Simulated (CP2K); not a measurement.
# CH3Br (bromomethane): revPBE-D3(BJ)/TZV2P-MOLOPT-PBE-GTH (core potential)

Aim: the vertical ionisation energy of CH3Br (bromomethane) at revPBE-D3(BJ)/TZV2P-MOLOPT-PBE-GTH (core potential), from 2 runs. 

The calculation is run with CP2K 2026.2.

2 further runs of the same task are left out: 2 set aside as unsound or not needed.

**Experimental background.**

NIST CCCBDB quotes, for the gas: dipole moment 1.81 D.

The runs below are set against these values where they give the same quantity.

### Step 1. Starting point

CH3Br: 5 atoms, total charge 0, spin state singlet. As SMILES, `CBr`. Geometry: relaxed at PBE0-D4/def2-TZVP.

Bond lengths: C1–Br2 1.933 Å, C1–H3 1.086 Å, C1–H4 1.086 Å, C1–H5 1.086 Å. Angles: Br2–C1–H3 108.0°, Br2–C1–H4 108.0°, Br2–C1–H5 108.0°, H3–C1–H4 110.9°, H3–C1–H5 110.9°, H4–C1–H5 110.9°.

### Step 2. A single-point energy at revPBE-D3(BJ)/TZV2P-MOLOPT-PBE-GTH (core potential)

Input file gas.inp:

```
&GLOBAL
  PROJECT_NAME gas
  RUN_TYPE ENERGY
  PRINT_LEVEL MEDIUM
&END GLOBAL

&FORCE_EVAL
  METHOD Quickstep
  &DFT
    BASIS_SET_FILE_NAME BASIS_MOLOPT_UZH
    POTENTIAL_FILE_NAME POTENTIAL_UZH
    ! Quickstep
    &QS
      METHOD GPW
      EPS_DEFAULT 1.0E-10
    &END QS
    &MGRID
      CUTOFF 400
      REL_CUTOFF 50
      NGRIDS 4
    &END MGRID
    ! isolated system
    &POISSON
      PERIODIC NONE
      POISSON_SOLVER MULTIPOLE
    &END POISSON
    ! self-consistent field
    &SCF
      SCF_GUESS ATOMIC
      EPS_SCF 1.0E-06
      MAX_SCF 80
      ADDED_MOS 10
      &DIAGONALIZATION
        ALGORITHM STANDARD
      &END DIAGONALIZATION
      &MIXING
        METHOD PULAY_MIXING
        ALPHA 0.4
        NBUFFER 8
      &END MIXING
    &END SCF
    &XC
      &XC_FUNCTIONAL
        &PBE
          PARAMETRIZATION REVPBE
        &END PBE
      &END XC_FUNCTIONAL
      &VDW_POTENTIAL
        POTENTIAL_TYPE PAIR_POTENTIAL
        &PAIR_POTENTIAL
          TYPE DFTD3(BJ)
          PARAMETER_FILE_NAME dftd3.dat
          REFERENCE_FUNCTIONAL revPBE
          R_CUTOFF 15
        &END PAIR_POTENTIAL
      &END VDW_POTENTIAL
    &END XC
    ! extra output
    &PRINT
      &MOMENTS
        PERIODIC F
        REFERENCE COM
        MAX_MOMENT 1
      &END MOMENTS
      &MO ON
        ENERGIES T
        OCCUPATION_NUMBERS T
        NDIGITS 6
        &EACH
          QS_SCF 0
        &END EACH
        ADD_LAST NUMERIC
      &END MO
      &HIRSHFELD OFF
      &END HIRSHFELD
    &END PRINT
  &END DFT
  &SUBSYS
    &CELL
      ABC 8.9 9.1 8.8
      PERIODIC NONE
    &END CELL
    &COORD
      C      4.295650     4.768950     4.416000
      Br     5.403050     3.480950     3.494400
      H      4.918450     5.619050     4.678900
      H      3.895650     4.291250     5.305600
      H      3.496950     5.066550     3.743100
    &END COORD
    &KIND C
      BASIS_SET TZV2P-MOLOPT-PBE-GTH-q4
      POTENTIAL GTH-PBE-q4
    &END KIND
    &KIND Br
      BASIS_SET TZV2P-MOLOPT-PBE-GTH-q7
      POTENTIAL GTH-PBE-q7
    &END KIND
    &KIND H
      BASIS_SET TZV2P-MOLOPT-PBE-GTH-q1
      POTENTIAL GTH-PBE-q1
    &END KIND
  &END SUBSYS
&END FORCE_EVAL
```

Started as:

```console
$ OMP_NUM_THREADS=1 cp2k.psmp -i gas.inp > gas.out 2>&1
```

What it wrote:

```text
CP2K| version string:                                       CP2K version 2026.2
[...]
 GLOBAL| Method name                                                        CP2K
[...]
 GLOBAL| Run type                                                         ENERGY
[...]
 DFT| Spin restricted Kohn-Sham (RKS) calculation                            RKS
 DFT| Multiplicity                                                             1
[...]
 DFT| Charge                                                                   0
[...]
 FUNCTIONAL| PBE:
[...]
 QS| Method:                                                                 GPW
[...]
 QS| Density cutoff [a.u.]:                                                200.0
[...]
 QS| Relative density cutoff [a.u.]:                                        25.0
[...]
                             - Atoms:                                          5
[...]
                             - Spherical basis functions:                    100
[...]
 Number of electrons:                                                         14
[...]
     1 NoMix/Diag. 0.40E+00    0.8     0.67643659       -20.6915331520 -2.07E+01
[...]
    16 Pulay/Diag. 0.40E+00    0.9     0.00000048       -20.9325913428 -1.67E-07
  *** SCF run converged in    16 steps ***
[...]
  Overlap energy of the core charge distribution:               0.00000108418674
  Self energy of the core charge distribution:                -45.17161469137774
  Core Hamiltonian energy:                                     11.87546093856558
  Hartree energy:                                              17.82700025041202
  Exchange-correlation energy:                                 -5.45702289485146
  Dispersion energy:                                           -0.00641602970089
  Total energy:                                               -20.93259134276574
[...]
                     Mulliken Population Analysis
 #  Atom  Element  Kind  Atomic population                           Net charge
       1     C        1          3.906545                              0.093455
       2     Br       2          7.229087                             -0.229087
       3     H        3          0.954933                              0.045067
       4     H        3          0.954661                              0.045339
       5     H        3          0.954775                              0.045225
 # Total charge                             14.000000                 -0.000000
[...]
  Dipole moment [Debye]
    X= -0.1050829E+01 Y=  0.1219293E+01 Z=  0.8764445E+00  Total=      1.8327771
 ENERGY| Total FORCE_EVAL ( QS ) energy [hartree]            -20.932591342765736
[...]
```

It took 16 s on 1 thread of Arm Neoverse V1, shared host; peak memory 1 GiB.

### Step 3. The doublet cation, same level

Input file calc.inp:

```
&GLOBAL
  PROJECT_NAME calc
  RUN_TYPE ENERGY
  PRINT_LEVEL MEDIUM
&END GLOBAL

&FORCE_EVAL
  METHOD Quickstep
  &DFT
    BASIS_SET_FILE_NAME BASIS_MOLOPT_UZH
    POTENTIAL_FILE_NAME POTENTIAL_UZH
    CHARGE 1
    MULTIPLICITY 2
    UKS T
    &QS
      METHOD GPW
      EPS_DEFAULT 1.0E-10
    &END QS
    # plane-wave cutoff in Ry
    &MGRID
      CUTOFF 400
      REL_CUTOFF 50
      NGRIDS 4
    &END MGRID
    # no periodic images
    &POISSON
      PERIODIC NONE
      POISSON_SOLVER MULTIPOLE
    &END POISSON
    # self-consistent field
    &SCF
      SCF_GUESS ATOMIC
      EPS_SCF 1.0E-06
      MAX_SCF 50
      &OT
        MINIMIZER DIIS
        PRECONDITIONER FULL_ALL
      &END OT
      &OUTER_SCF
        EPS_SCF 1.0E-06
        MAX_SCF 8
      &END OUTER_SCF
    &END SCF
    # functional
    &XC
      &XC_FUNCTIONAL
        &PBE
          PARAMETRIZATION REVPBE
        &END PBE
      &END XC_FUNCTIONAL
      &VDW_POTENTIAL
        POTENTIAL_TYPE PAIR_POTENTIAL
        &PAIR_POTENTIAL
          TYPE DFTD3(BJ)
          PARAMETER_FILE_NAME dftd3.dat
          REFERENCE_FUNCTIONAL revPBE
          R_CUTOFF 15
        &END PAIR_POTENTIAL
      &END VDW_POTENTIAL
    &END XC
    # extra output
    &PRINT
      &MOMENTS
        PERIODIC F
        REFERENCE COM
        MAX_MOMENT 1
      &END MOMENTS
      &MO_CUBES
        NLUMO 5
        NHOMO -1
        WRITE_CUBE F
      &END MO_CUBES
      &HIRSHFELD OFF
      &END HIRSHFELD
    &END PRINT
  &END DFT
  # atoms, cell and kinds
  &SUBSYS
    &CELL
      ABC 8.9 9.1 8.8
      PERIODIC NONE
    &END CELL
    &COORD
      C     -0.106300     0.123600     0.088400
      Br     1.001100    -1.164400    -0.833200
      H      0.516500     0.973700     0.351300
      H     -0.506300    -0.354100     0.978000
      H     -0.905000     0.421200    -0.584500
    &END COORD
    &TOPOLOGY
      &CENTER_COORDINATES
      &END CENTER_COORDINATES
    &END TOPOLOGY
    &KIND C
      BASIS_SET TZV2P-MOLOPT-PBE-GTH-q4
      POTENTIAL GTH-PBE-q4
    &END KIND
    &KIND Br
      BASIS_SET TZV2P-MOLOPT-PBE-GTH-q7
      POTENTIAL GTH-PBE-q7
    &END KIND
    &KIND H
      BASIS_SET TZV2P-MOLOPT-PBE-GTH-q1
      POTENTIAL GTH-PBE-q1
    &END KIND
  &END SUBSYS
&END FORCE_EVAL
```

Started as:

```console
$ OMP_NUM_THREADS=1 cp2k.psmp -i calc.inp -o calc.out
```

What it wrote, shortened:

```text
CP2K| version string:                                       CP2K version 2026.2
[...]
 GLOBAL| Method name                                                        CP2K
[...]
 GLOBAL| Run type                                                         ENERGY
[...]
 DFT| Spin unrestricted (spin-polarized) Kohn-Sham calculation               UKS
 DFT| Multiplicity                                                             2
[...]
 DFT| Charge                                                                   1
[...]
 FUNCTIONAL| PBE:
[...]
 QS| Method:                                                                 GPW
[...]
 QS| Density cutoff [a.u.]:                                                200.0
[...]
 QS| Relative density cutoff [a.u.]:                                        25.0
[...]
                             - Atoms:                                          5
[...]
                             - Spherical basis functions:                    100
[...]
 Number of electrons:                                                          7
[...]
     1 OT DIIS     0.15E+00    1.3     0.08512240       -18.7928192733 -1.88E+01
[...]
    29 OT DIIS     0.15E+00    1.4     0.00000098       -20.5515811416 -3.70E-10
  *** SCF run converged in    29 steps ***
[...]
  Overlap energy of the core charge distribution:               0.00000108418674
  Self energy of the core charge distribution:                -45.17161469137774
  Core Hamiltonian energy:                                     11.58681548327169
  Hartree energy:                                              18.18923457082142
  Exchange-correlation energy:                                 -5.14960155876424
  Dispersion energy:                                           -0.00641602970089
  Total energy:                                               -20.55158114156302
[...]
                     Mulliken Population Analysis
 #  Atom  Element  Kind  Atomic population (alpha,beta) Net charge  Spin moment
       1     C        1         1.950971     1.942003     0.107026     0.008967
       2     Br       2         3.689043     2.784401     0.526556     0.904642
       3     H        3         0.451307     0.429154     0.119538     0.022153
[...]
  Dipole moment [Debye]
    X= -0.1696603E+01 Y=  0.1927875E+01 Z=  0.1482464E+01  Total=      2.9652759
[...]
 HOMO - LUMO gap [eV] :    0.315047
 ENERGY| Total FORCE_EVAL ( QS ) energy [hartree]            -20.551581141563016
[...]
```

Wall time 44 s (1 thread of Arm Neoverse V1, shared host); peak memory 0.78 GiB.

### Step 4. What came out

Level: revPBE-D3(BJ)/TZV2P-MOLOPT-PBE-GTH (core potential).

| quantity | value |
| --- | --- |
| singlet CH3Br: total energy | -20.93259 Eh |
| singlet CH3Br: dipole moment | 1.83 D |
| singlet CH3Br: HOMO energy | -6.55 eV |
| singlet CH3Br: LUMO energy | -0.87 eV |
| singlet CH3Br: HOMO–LUMO gap | 5.68 eV |
| singlet CH3Br: dispersion energy | -16.85 kJ/mol |
| doublet cation: total energy | -20.55158 Eh |
| doublet cation: HOMO energy (highest over α and β) | -14.39 eV |
| doublet cation: LUMO energy (lowest over α and β) | -14.08 eV |
| doublet cation: dispersion energy | -16.85 kJ/mol |
| doublet cation: ⟨S²⟩ | 0.753 |
| vertical ionisation energy (to the doublet cation) | 10.368 eV |

The vertical ionisation energy comes to 10.37 eV (239 kcal/mol). −ε(HOMO) before ionisation, 6.55 eV, is 3.82 eV below this ionisation energy. At revPBE-D3(BJ)/TZV2P-MOLOPT-PBE-GTH: Experiment gives 1.81 D for the dipole moment (NIST CCCBDB), so the computed value is 0.02 D (1.3 %) too high.
